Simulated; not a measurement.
**YMnSi under changes of volume**

One of the cells (18.500 Å³/atom); the others are scaled copies at fixed shape and fractional positions:

```
Y Mn Si
1.0
     3.89978    0.00000    0.00000
     0.00000    3.89978    0.00000
     0.00000    0.00000    7.29856
Y Mn Si
2 2 2
Direct
  0.00000 0.50000 0.33508
  0.50000 0.00000 0.66492
  0.50000 0.50000 0.00000
  0.00000 0.00000 0.00000
  0.50000 0.00000 0.20309
  0.00000 0.50000 0.79691
```

The cell comes from a database or a generator and needn't be the stable form of this composition.

```yaml
Program: an electronic-structure code
Functional: PBE
Potentials_or_basis: built-in PAW
Cutoff: "420 eV (not typed: the program's choice for these potentials)"
k_mesh: 7 × 7 × 4
Occupations: fermi-dirac, width 0.05 eV
Spin: collinear spin, ferromagnetic start
Starting_moments: "[0.0, 0.0, 4.0, 4.0, 0.0, 0.0] μB"
```

| volume (Å³/atom) | energy over the lowest point (meV/atom) | pressure (GPa) | moment (μB per cell) | largest force (eV/Å) |
| --- | --- | --- | --- | --- |
| 17.390 | ? | ? | ? | ? |
| 17.760 | 5.39 | 3.5 | 3.69 | 0.098 |
| 18.130 | 0.03 | 1.1 | 3.73 | 0.164 |
| 18.500 | 0.00 | -1.1 | 3.76 | 0.224 |
| 18.870 | 4.77 | -3.0 | 3.79 | 0.278 |
| 19.240 | 13.85 | -4.8 | 3.82 | 0.326 |
| 19.610 | 26.84 | -6.4 | 3.85 | 0.382 |

**Question.** What does the run at 17.390 Å³/atom give?

**Answer.** Energy over the lowest point 16.64 meV/atom; pressure 6.2 GPa; moment 3.65 μB per cell; largest force 0.095 eV/Å.

Worked out: A Birch-Murnaghan fit of order 3 (a polynomial in V^(-2/3)) to the other rows has its minimum at 18.32 Å³/atom with B0 = V·E''(V) = 108 GPa and B' = 4.2 at fixed shape and positions, which overstates the stiffness. It gives 16.66 meV/atom at 17.390 Å³/atom, against the run's 16.64, and -dE/dV = 6.3 GPa, against 6.2. A straight line through the other rows of the moment, of slope 0.0849 μB per Å³/atom, extrapolates to 3.66 μB, against the run's 3.65.

Energies are extrapolated to zero smearing.

Timing: 7 timed runs behind this (PBE single point; inputs of 6 atoms) needed 9.9 to 12 s of wall time each (median 11 s), on 2 threads of Intel Xeon Platinum 8581C (Emerald Rapids). Launch command: `dft run input.yaml --threads 2 --pin off --max-ram 5120MiB --backend cpu --events-out ev --progress --plain --runs-dir out`. The hosts were shared, so the times are rough. The program was a development build.
